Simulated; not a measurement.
# GeBr4: gradients and densities at the nuclei, part 3 of 4

Wanted: quadrupolar parameters for every site of GeBr4, with a sense of how robust they are. The cell is a refined structure from the COD. Planned: a single point, then a relaxation, then r2SCAN, then a check of ecutrho_ratio with magnetization.

DFT, PBE, plane-wave PAW, default files, scalar-relativistic, as far as a step names no other.

### 4 Functional r2SCAN at the relaxed positions

Input file input.yaml:

```yaml
crystal:
  lattice:
    - [11.1723, 0.0, 0.0]
    - [0.0, 11.1723, 0.0]
    - [0.0, 0.0, 11.1723]
  atoms:
    - { symbol: Ge, position: [0.1310641001, 0.1310641001, 0.1310641001] }
    - { symbol: Ge, position: [0.3689358999, 0.8689358999, 0.6310641001] }
    - { symbol: Ge, position: [0.6310641001, 0.3689358999, 0.8689358999] }
    - { symbol: Ge, position: [0.8689358999, 0.6310641001, 0.3689358999] }
    - { symbol: Ge, position: [0.8689358999, 0.8689358999, 0.8689358999] }
    - { symbol: Ge, position: [0.6310641001, 0.1310641001, 0.3689358999] }
    - { symbol: Ge, position: [0.3689358999, 0.6310641001, 0.1310641001] }
    - { symbol: Ge, position: [0.1310641001, 0.3689358999, 0.6310641001] }
    - { symbol: Br, position: [0.249832643, 0.249832643, 0.249832643] }
    - { symbol: Br, position: [0.250167357, 0.750167357, 0.749832643] }
    - { symbol: Br, position: [0.749832643, 0.250167357, 0.750167357] }
    - { symbol: Br, position: [0.750167357, 0.749832643, 0.250167357] }
    - { symbol: Br, position: [0.750167357, 0.750167357, 0.750167357] }
    - { symbol: Br, position: [0.749832643, 0.249832643, 0.250167357] }
    - { symbol: Br, position: [0.250167357, 0.749832643, 0.249832643] }
    - { symbol: Br, position: [0.249832643, 0.250167357, 0.749832643] }
    - { symbol: Br, position: [0.0183549877, 0.0062132545, 0.2505971343] }
    - { symbol: Br, position: [0.4816450123, 0.9937867455, 0.7505971343] }
    - { symbol: Br, position: [0.5183549877, 0.4937867455, 0.7494028657] }
    - { symbol: Br, position: [0.9816450123, 0.5062132545, 0.2494028657] }
    - { symbol: Br, position: [0.2505971343, 0.0183549877, 0.0062132545] }
    - { symbol: Br, position: [0.7505971343, 0.4816450123, 0.9937867455] }
    - { symbol: Br, position: [0.7494028657, 0.5183549877, 0.4937867455] }
    - { symbol: Br, position: [0.2494028657, 0.9816450123, 0.5062132545] }
    - { symbol: Br, position: [0.0062132545, 0.2505971343, 0.0183549877] }
    - { symbol: Br, position: [0.9937867455, 0.7505971343, 0.4816450123] }
    - { symbol: Br, position: [0.4937867455, 0.7494028657, 0.5183549877] }
    - { symbol: Br, position: [0.5062132545, 0.2494028657, 0.9816450123] }
    - { symbol: Br, position: [0.9816450123, 0.9937867455, 0.7494028657] }
    - { symbol: Br, position: [0.5183549877, 0.0062132545, 0.2494028657] }
    - { symbol: Br, position: [0.4816450123, 0.5062132545, 0.2505971343] }
    - { symbol: Br, position: [0.0183549877, 0.4937867455, 0.7505971343] }
    - { symbol: Br, position: [0.7494028657, 0.9816450123, 0.9937867455] }
    - { symbol: Br, position: [0.2494028657, 0.5183549877, 0.0062132545] }
    - { symbol: Br, position: [0.2505971343, 0.4816450123, 0.5062132545] }
    - { symbol: Br, position: [0.7505971343, 0.0183549877, 0.4937867455] }
    - { symbol: Br, position: [0.9937867455, 0.7494028657, 0.9816450123] }
    - { symbol: Br, position: [0.0062132545, 0.2494028657, 0.5183549877] }
    - { symbol: Br, position: [0.5062132545, 0.2505971343, 0.4816450123] }
    - { symbol: Br, position: [0.4937867455, 0.7505971343, 0.0183549877] }
kpoints:
  mp_grid: { grid: [3, 3, 3] }
scf:
  occupations: { method: fermi_dirac, width: 0.02 }
hamiltonian:
  xc: r2scan
  pseudopotentials: { kind: paw }
output:
  forces: true
  stress: true
  populations: true
  efg:
    quadrupole_moments_barn: { Ge: -0.196, Br: 0.2579 }
    contact_densities: true
```

Started as:

```bash
$ dft run input.yaml --threads 1 --pin off --max-ram 3072MiB --backend cpu --events-out ev --progress --plain --runs-dir out
```

What it wrote:

```text
Warning: RAYON_NUM_THREADS=1 ignored (pool sized by the plan → 1); use --threads N
Engine: dft, aarch64-unknown-linux-gnu
Pseudopotentials: kind: paw
Pseudopotential: Ge, paw, valence charge 14, recommended cutoff 500 eV (meta_gga), Ge.paw
Pseudopotential: Br, paw, valence charge 7, recommended cutoff 500 eV (meta_gga), Br.paw
Functional definition: r2SCAN
  parameter k0 = 0.174
  parameter k1 = 0.065
  parameter a1 = 4.9479
  exchange = r2scan_x(k0 = k0, k1 = k1, a1 = a1)
  correlation = r2scan_c
Error: memory limit exceeded: the `scf loop` phase needs 3.28 GiB against the run's memory maximum of 3.00 GiB; largest carriers: ion tables 0.93 GiB, eigensolver slots 0.48 GiB, wavefunctions 0.44 GiB, projector tables 0.43 GiB, unmodelled-tail allowance 0.28 GiB; this run sums exchange and correlation above basis.xc_grid: 1 (its plan line states the level, which a resume's fixed deck keeps): xc box scratch, where this phase holds it, is freed by typing basis.xc_grid: 1 where that is served, the dense box, on which forces and the stress change with where the atoms sit on the grid; above 1 it holds sets of fields, each of the dense FFT grid's size, one where xc_sum_sets_ram_shed is told, and more where that grid is small for the threads, which a lower --threads can ease, or where more sets divide its points along the first axis more evenly among the threads; basis.xc_grid: 2 can take less where it holds more than four sets; beside a kernel that the sum folds it holds no such fields, which stand under nonlocal-correlation fold; on files that bring a core charge a lower level frees more under converged xc re-evaluation or converged xc re-evaluation excess, where this phase holds it, and far more under ion tables or, behind the SCF, source scf tables, which hold that charge on the exchange–correlation grid, the cube of the level in points for each point of the dense grid (where the key is left out runs that use forces, runs that use the stress, dielectric runs by a finite field, finite-displacement phonons, runs of phonons.displacement_patterns under a GGA or a meta-GGA, phonons by method: dfpt, dielectric runs by the response, runs on support functions, runs on PAW files under a meta-GGA or a hybrid on one, runs at kind: all_electron or under a hybrid on a GGA, runs under a text's formulas of a gradient, and runs on PAW files that evaluate rPW86 or Becke's exchange or LYP's correlation can take a finer level, which can go by the root key accuracy; a number is taken as typed; a frozen pass over a finer state takes that state's level too); a lower level also moves a phonon response's frequencies, a U that a linear-response series measures and a field's Born charges, by the response (dielectric, § Limitations, in the input reference) or by a finite field; with basis.ecutrho_ratio left out a phonons.method: dfpt run under a GGA can take a denser grid at level 1, and more memory; under checkpoint.post_process_only, output.atomic_orbital_hamiltonian's pass stands at its saved state's level: that level is lowered only in the run that saves the state, and a lower --threads takes less chiefly on a dense grid that is small for the threads; a later phase of this entry needs more than this one; a spill directory would not be enough: with 4 of 4 wavefunction blocks spilled the largest phase would still need 3.51 GiB
with nothing else changed it takes a maximum of at least 3.29 GiB, with nothing to spare, and 3.61 GiB leaves up to a tenth: --max-ram 3.61GiB where that set the maximum, else more of the term that did, and with no share typed, where 3.61 GiB is over 0.88 of the host's memory or its container's limit, a share of 0.88 or more that holds the maximum too (--max-ram-frac F), where one does; The budget is ten elevenths of this run's memory maximum, which was set by `override`, `--max-ram`. Only more of that lifts it, as far as the next of its terms, where there is one: `probe`, the memory found free on the host or within its container's limit (plus what this process already holds); `hard-limit-fraction`, `--max-ram-frac`'s share of the host's memory or its container's limit, at most the whole. Or run on fewer --threads (every phase holds memory for each worker), or reduce the deck (k-points, bands, cutoff, basis.xc_grid; a resume cannot: its deck is fixed); --dry-run prints the memory plan (there is none under scf.eigensolver.kind: dense, nor of a phonons: deck that is refused for the q-mesh of its integrals; under relax.cell it leaves out what runs after the relaxation; the manual's page Python interface lists what else it leaves out, under The engine at run.memory_plan())
```

Run time: 3.8 s. Hardware: 1 thread of Arm Neoverse V1, shared host; peak memory 0.28 GiB.

The program refused this input.

[end of part 3 of 4]
